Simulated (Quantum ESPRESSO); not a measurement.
Ge2W: equation of state with PBEsol

Ge2W:

```
CELL_PARAMETERS angstrom
-1.66000 1.66000 4.09600
1.66000 -1.66000 4.09600
1.66000 1.66000 -4.09600
ATOMIC_POSITIONS crystal
W 0.00000 0.00000 0.00000
Ge 0.66670 0.66670 0.00000
Ge 0.33330 0.33330 0.00000
```

```yaml
Program: Quantum ESPRESSO 7.5
Task: equation of state
Functional: PBEsol
Potentials_or_basis: GBRV 1.5 PBEsol
Cutoff: 762 eV
Density_cutoff: 6095 eV
k_mesh: 11 × 11 × 11
Occupations: fermi-dirac, width 0.05 eV
Spin: no spin polarisation
```

The equilibrium volume is 14.87 Å³/atom, the bulk modulus at fixed shape and positions is 196 GPa and the pressure derivative of the bulk modulus is 4.7.

Energy against volume, from the lowest point:
```
volume (Å³/atom)  energy (meV/atom)
          14.146              23.23
          14.447               7.23
          14.748               0.00
          15.049               0.58
          15.350               8.12
          15.651              21.87
          15.952              41.12
```

All runs of the series together: 15 min on 2 threads of Arm Neoverse V1, with other jobs on the host.

Caveat: the cell was scaled at fixed shape and fractional positions, which overstates the stiffness of a crystal with free parameters, most of all of layers and chains. The run has no spin-orbit coupling, so splittings on W are missing.
